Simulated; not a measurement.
# BeTe: single points about a listed cell

Aim: see how energy, forces, stress and gap of BeTe answer to moves of single atoms, random distortions, further strains and shifts, swapped elements. Nothing is relaxed unless a step says so.

The COD entry's cell or inner coordinates are ideal or old and differ from later refinements, so a difference from it is no clean test against experiment.

Program: an electronic-structure code. Level of theory: DFT PBE, scalar-relativistic, plane waves, PAW. These are calculated values, not measurements.

1 further run of the same task is left out (set aside as unsound or not needed).

### 1 Starting point

Symmetry: F-43m, No. 216, cubic system. The conventional cell has a = 5.540 Å, b = 5.540 Å, c = 5.540 Å, α = 90.00°, β = 90.00°, γ = 90.00°. Around Be (site symmetry -43m) lie 4 Te at 2.40 Å. Te (site symmetry -43m) has 4 Be at 2.40 Å as nearest neighbours.

As a file:

```
Be Te
1.0
     0.00000    2.77000    2.77000
     2.77000    0.00000    2.77000
     2.77000    2.77000    0.00000
Be Te
1 1
Direct
  0.00000 0.00000 0.00000
  0.75000 0.75000 0.75000
```

The structure comes from the Crystallography Open Database.

### 2 Random moves and strain, cell strained

What differs from the listed cell: strain xx, yy, zz, yz, xz, xy = +5.7, +2.7, +2.7, +0.3, +1.1, +0.2 %; atoms moved by 0.06 Å root mean square, at most 0.06 Å.

The input, input.yaml:

```yaml
crystal:
  lattice:
    - [0.0367579, 2.8534601, 2.8526845]
    - [2.9584985, 0.0144317, 2.8750107]
    - [2.9324882, 2.849776, 0.040442]
  atoms:
    - { symbol: Be, position: [0.0060234657, 0.013933213, -0.0144350181] }
    - { symbol: Te, position: [0.7439765343, 0.736066787, 0.7644350181] }
basis:
  ecutwfc: 420
kpoints:
  mp_grid: { grid: [8, 8, 8] }
hamiltonian:
  xc: pbe
scf:
  occupations: { method: gaussian, width: 0.02 }
output:
  forces: true
  stress: true
  eigenvalues: true
```

Run with:

```sh
dft run input.yaml --threads 1 --pin off --max-ram 1331MiB --backend cpu --events-out ev --progress --plain --runs-dir out
```

What it wrote (excerpt; [...] marks lines left out):

```text
Warning: RAYON_NUM_THREADS=1 ignored (pool sized by the plan → 1); use --threads N
[...]
Pseudopotentials: kind: paw
Pseudopotential: Be, paw, valence charge 2, recommended cutoff 420 eV (normal), Be.paw
Pseudopotential: Te, paw, valence charge 16, recommended cutoff 420 eV (normal), Te.paw
Functional definition: PBE
[...]
Crystal: 2 atoms, lattice volume = 47.345 Å³
Basis set: ecut = 420 eV, 917 PW (Γ), exchange–correlation on 54×60×60 points (8 copies of the dense FFT grid, shifted against one another)
Bands: 13, of which v1, the nominal top of the filled ones, is band 9 counted from 1 (8 counted from 0)
Symmetry: 1 space group operations
Space group: P1 (ITA 1), of the structure as read, at distance tolerance 3.6e-5 Å
k-points: 260 of 512 (time reversal used)
[...]
SCF iter   1: F=—  HF=-7073.381851 eV  |F-HF|=—  |Δ(HF+E_count)|=         —  Δρ=6.32e-4  dr2=2.68e-4  ethr=1.77e-3  ⟨swp⟩=7.6  Hψ=22763  notcnv=0
[...]
SCF iter   7: F=-7073.381733 eV  HF=-7073.381733 eV  |F-HF|=4.28e-8  |Δ(HF+E_count)|=   1.01e-7  Δρ=7.28e-6  dr2=5.05e-8  ethr=5.56e-10  ⟨swp⟩=5.7  Hψ=13035  notcnv=0
[...]
SCF converged after 7 iterations
Free energy (F): -7073.381733 eV
[...]
E sigma→0 (E₀):  -7073.381733 eV
Fermi energy:    7.802403 eV
[...]
--- Forces (eV/Å), atoms counted from 1 ---
  atom   1  Be    -0.05068334     0.21277846    -0.64949221
  atom   2  Te     0.05068714    -0.21277222     0.64948502
[...]
--- Stress (GPa, compression-positive) ---
       -2.923039      -1.391901      -0.514294
       -1.391901      -1.281746      -0.332461
       -0.514294      -0.332461      -1.380317
  P = ⅓ Tr σ = -1.8617 GPa (-18.617 kbar)
--- Band table (eV; the first three rows and the last of 260) ---
  k-point 0: bands = ["-29.4727", "-29.4691", "-29.4572", "-29.4539", "-29.4490", "-5.2837", "6.2410", "6.7001", "6.9693", "9.9180", "10.2294", "10.3120", "10.6114"]
[...]
```

It took 28 s on 1 thread of an x86-64 CPU, shared host; peak memory 0.49 GiB.

### 3 Random moves and strain, cell strained

Against the listed cell: strain xx, yy, zz, yz, xz, xy = -1.4, -2.5, -1.6, -0.3, +0.2, +1.0 %; atoms moved by 0.06 Å root mean square, at most 0.06 Å.

The input, input.yaml:

```yaml
crystal:
  lattice:
    - [0.0319381, 2.6904456, 2.715708]
    - [2.7363722, 0.0181989, 2.7294472]
    - [2.7598341, 2.7276467, -0.005263]
  atoms:
    - { symbol: Be, position: [-0.012232852, 0.0153519856, 0.0047274368] }
    - { symbol: Te, position: [0.762232852, 0.7346480144, 0.7452725632] }
basis:
  ecutwfc: 420
kpoints:
  mp_grid: { grid: [8, 8, 8] }
hamiltonian:
  xc: pbe
scf:
  occupations: { method: gaussian, width: 0.02 }
output:
  forces: true
  stress: true
  eigenvalues: true
```

Run with:

```sh
dft run input.yaml --threads 1 --pin off --max-ram 1331MiB --backend cpu --events-out ev --progress --plain --runs-dir out
```

What it wrote (excerpt; [...] marks lines left out):

```text
Warning: RAYON_NUM_THREADS=1 ignored (pool sized by the plan → 1); use --threads N
[...]
[... 4 set-up lines as earlier in the session ...]
[...]
Crystal: 2 atoms, lattice volume = 40.201 Å³
Basis set: ecut = 420 eV, 783 PW (Γ), exchange–correlation on 54×54×54 points (8 copies of the dense FFT grid, shifted against one another)
Bands: 13, of which v1, the nominal top of the filled ones, is band 9 counted from 1 (8 counted from 0)
[... 1 set-up line as earlier in the session ...]
Space group: P1 (ITA 1), of the structure as read, at distance tolerance 3.4e-5 Å
k-points: 260 of 512 (time reversal used)
[...]
SCF iter   1: F=—  HF=-7073.249014 eV  |F-HF|=—  |Δ(HF+E_count)|=         —  Δρ=7.21e-4  dr2=1.82e-4  ethr=1.77e-3  ⟨swp⟩=6.7  Hψ=22001  notcnv=0
[...]
SCF iter   7: F=-7073.248850 eV  HF=-7073.248850 eV  |F-HF|=2.27e-8  |Δ(HF+E_count)|=   7.13e-8  Δρ=6.03e-6  dr2=2.06e-8  ethr=5.56e-10  ⟨swp⟩=4.7  Hψ=10457  notcnv=0
[...]
SCF converged after 7 iterations
Free energy (F): -7073.248850 eV
[...]
E sigma→0 (E₀):  -7073.248850 eV
Fermi energy:    9.915292 eV
[...]
--- Forces (eV/Å), atoms counted from 1 ---
  atom   1  Be    -0.94354572     0.43447428    -0.41967644
  atom   2  Te     0.94353618    -0.43447019     0.41967757
[...]
--- Stress (GPa, compression-positive) ---
        8.647745      -2.562108       1.403006
       -2.562106       9.820379      -2.929223
        1.403004      -2.929223       9.317942
  P = ⅓ Tr σ = 9.2620 GPa (92.620 kbar)
--- Band table (eV; the first three rows and the last of 260) ---
  k-point 0: bands = ["-27.5801", "-27.5712", "-27.5608", "-27.5493", "-27.5473", "-4.1398", "8.4750", "8.9152", "9.2994", "12.2084", "12.3568", "12.7635", "13.5690"]
[...]
```

It took 27 s on 1 thread of an x86-64 CPU, shared host; peak memory 0.47 GiB.

### 4 A single atom displaced

Against the listed cell: atom 2 (Te) moved by 0.15 Å.

The input, input.yaml:

```yaml
crystal:
  lattice:
    - [0.0, 2.77, 2.77]
    - [2.77, 0.0, 2.77]
    - [2.77, 2.77, 0.0]
  atoms:
    - { symbol: Be, position: [0.0, 0.0, 0.0] }
    - { symbol: Te, position: [0.7770758123, 0.7229241877, 0.7770758123] }
basis:
  ecutwfc: 420
kpoints:
  mp_grid: { grid: [8, 8, 8] }
hamiltonian:
  xc: pbe
scf:
  occupations: { method: gaussian, width: 0.02 }
output:
  forces: true
  stress: true
  eigenvalues: true
  populations: true
```

Run with:

```sh
dft run input.yaml --threads 1 --pin off --max-ram 1331MiB --backend cpu --events-out ev --progress --plain --runs-dir out
```

What it wrote (excerpt; [...] marks lines left out):

```text
Warning: RAYON_NUM_THREADS=1 ignored (pool sized by the plan → 1); use --threads N
[...]
[... 4 set-up lines as earlier in the session ...]
[...]
Crystal: 2 atoms, lattice volume = 42.508 Å³
Basis set: ecut = 420 eV, 869 PW (Γ), exchange–correlation on 54×54×54 points (8 copies of the dense FFT grid, shifted against one another)
Bands: 13, of which v1, the nominal top of the filled ones, is band 9 counted from 1 (8 counted from 0)
Symmetry: 4 space group operations
Space group: Imm2 (ITA 44), of the structure as read, at distance tolerance 3.5e-5 Å
k-points: 95 of 512 (time reversal used)
[...]
SCF iter   1: F=—  HF=-7073.322997 eV  |F-HF|=—  |Δ(HF+E_count)|=         —  Δρ=7.01e-4  dr2=2.03e-4  ethr=1.77e-3  ⟨swp⟩=6.8  Hψ=8108  notcnv=0
[...]
SCF iter   7: F=-7073.322856 eV  HF=-7073.322856 eV  |F-HF|=1.69e-8  |Δ(HF+E_count)|=   1.92e-7  Δρ=5.04e-6  dr2=1.57e-8  ethr=5.56e-10  ⟨swp⟩=3.1  Hψ=5139  notcnv=0
[...]
SCF converged after 7 iterations
Free energy (F): -7073.322856 eV
[...]
E sigma→0 (E₀):  -7073.322856 eV
Fermi energy:    9.201531 eV
[...]
--- Forces (eV/Å), atoms counted from 1 ---
  atom   1  Be    -0.00000000     1.12417236    -0.00000000
  atom   2  Te    -0.00000000    -1.12415765    -0.00000000
[...]
--- Stress (GPa, compression-positive) ---
        5.141075       0.000000       3.420471
        0.000000       4.455395       0.000000
        3.420471       0.000000       5.141075
  P = ⅓ Tr σ = 4.9125 GPa (49.125 kbar)
--- Band table (eV; the first three rows and the last of 95) ---
  k-point 0: bands = ["-28.2572", "-28.2529", "-28.2355", "-28.2310", "-28.2263", "-4.5491", "7.5690", "8.1396", "8.5073", "11.4383", "11.6220", "12.0536", "12.2907"]
[...]
--- Löwdin populations: 2 sites ---
  site symbol       q [e]
     0     Be      0.6882
     1     Te     16.9105
  spilling = 0.022295 (of n_electrons = 18.000000)
```

It took 13 s on 1 thread of an x86-64 CPU, shared host; peak memory 0.37 GiB.

Site by site:

```tsv
atom	Löwdin electrons
Be1	0.69
Te2	16.91
```

The Löwdin counts miss 0.40 of the 18 electrons, which the atomic orbitals do not span, so they are no charges.

### 5 Substitution of an element, cell strained: Be → Ba, first probe

What differs from the listed cell: Ba takes all sites of Be, and lengths are scaled by 1.305 as a first guess of the size; strain xx, yy, zz, yz, xz, xy = -0.7, -0.7, -0.7, +0.0, +0.0, +0.0 %.

The input, input.yaml:

```yaml
crystal:
  lattice:
    - [0.0, 3.5913809264, 3.5913809264]
    - [3.5913809264, 0.0, 3.5913809264]
    - [3.5913809264, 3.5913809264, 0.0]
  atoms:
    - { symbol: Ba, position: [0.0, 0.0, 0.0] }
    - { symbol: Te, position: [0.75, 0.75, 0.75] }
basis:
  ecutwfc: 420
kpoints:
  mp_grid: { grid: [4, 4, 4] }
hamiltonian:
  xc: pbe
scf:
  occupations: { method: gaussian, width: 0.1 }
output:
  forces: true
  stress: true
  eigenvalues: true
```

Run with:

```sh
dft run input.yaml --threads 1 --pin off --max-ram 1331MiB --backend cpu --events-out ev --progress --plain --runs-dir out
```

What it wrote (excerpt; [...] marks lines left out):

```text
Warning: RAYON_NUM_THREADS=1 ignored (pool sized by the plan → 1); use --threads N
[...]
[... 1 set-up line as earlier in the session ...]
Pseudopotential: Ba, paw, valence charge 10, recommended cutoff 420 eV (normal), Ba.paw
[... 2 set-up lines as earlier in the session ...]
[...]
Crystal: 2 atoms, lattice volume = 92.643 Å³
Basis set: ecut = 420 eV, 1837 PW (Γ), exchange–correlation on 72×72×72 points (8 copies of the dense FFT grid, shifted against one another)
Bands: 17, of which v1, the nominal top of the filled ones, is band 13 counted from 1 (12 counted from 0)
Symmetry: 24 space group operations
Space group: F-43m (ITA 216), of the structure as read, at distance tolerance 4.5e-5 Å
k-points: 8 of 64 (time reversal used)
[...]
SCF iter   1: F=—  HF=-12932.043307 eV  |F-HF|=—  |Δ(HF+E_count)|=         —  Δρ=8.24e-4  dr2=9.15e-4  ethr=1.77e-3  ⟨swp⟩=8.8  Hψ=908  notcnv=0
[...]
SCF iter   6: F=-12932.043463 eV  HF=-12932.043463 eV  |F-HF|=3.41e-9  |Δ(HF+E_count)|=   4.84e-7  Δρ=4.22e-6  dr2=1.61e-8  ethr=3.85e-10  ⟨swp⟩=8.4  Hψ=820  notcnv=0
[...]
SCF converged after 6 iterations
Free energy (F): -12932.043463 eV
[...]
E sigma→0 (E₀):  -12932.043463 eV
Fermi energy:    6.589574 eV
[...]
--- Forces (eV/Å), atoms counted from 1 ---
  atom   1  Ba    -0.00000000     0.00000000     0.00000000
  atom   2  Te    -0.00000000     0.00000000     0.00000000
[...]
--- Stress (GPa, compression-positive) ---
        8.038164       0.000000      -0.000000
       -0.000000       8.038164       0.000000
       -0.000000       0.000000       8.038164
  P = ⅓ Tr σ = 8.0382 GPa (80.382 kbar)
--- Band table (eV; the first three rows and the last of 8) ---
  k-point 0: bands = ["-29.3154", "-29.3154", "-29.3154", "-29.3042", "-29.3042", "-21.0417", "-6.3440", "-6.3440", "-6.3440", "-3.9725", "4.3384", "4.3384", "4.3384", "8.0294", "9.5045", "9.5045", "11.6260"]
[...]
```

Run time: 3.5 s. Hardware: 1 thread of an x86-64 CPU, shared host; peak memory 0.35 GiB.

[end of part 1 of 2]
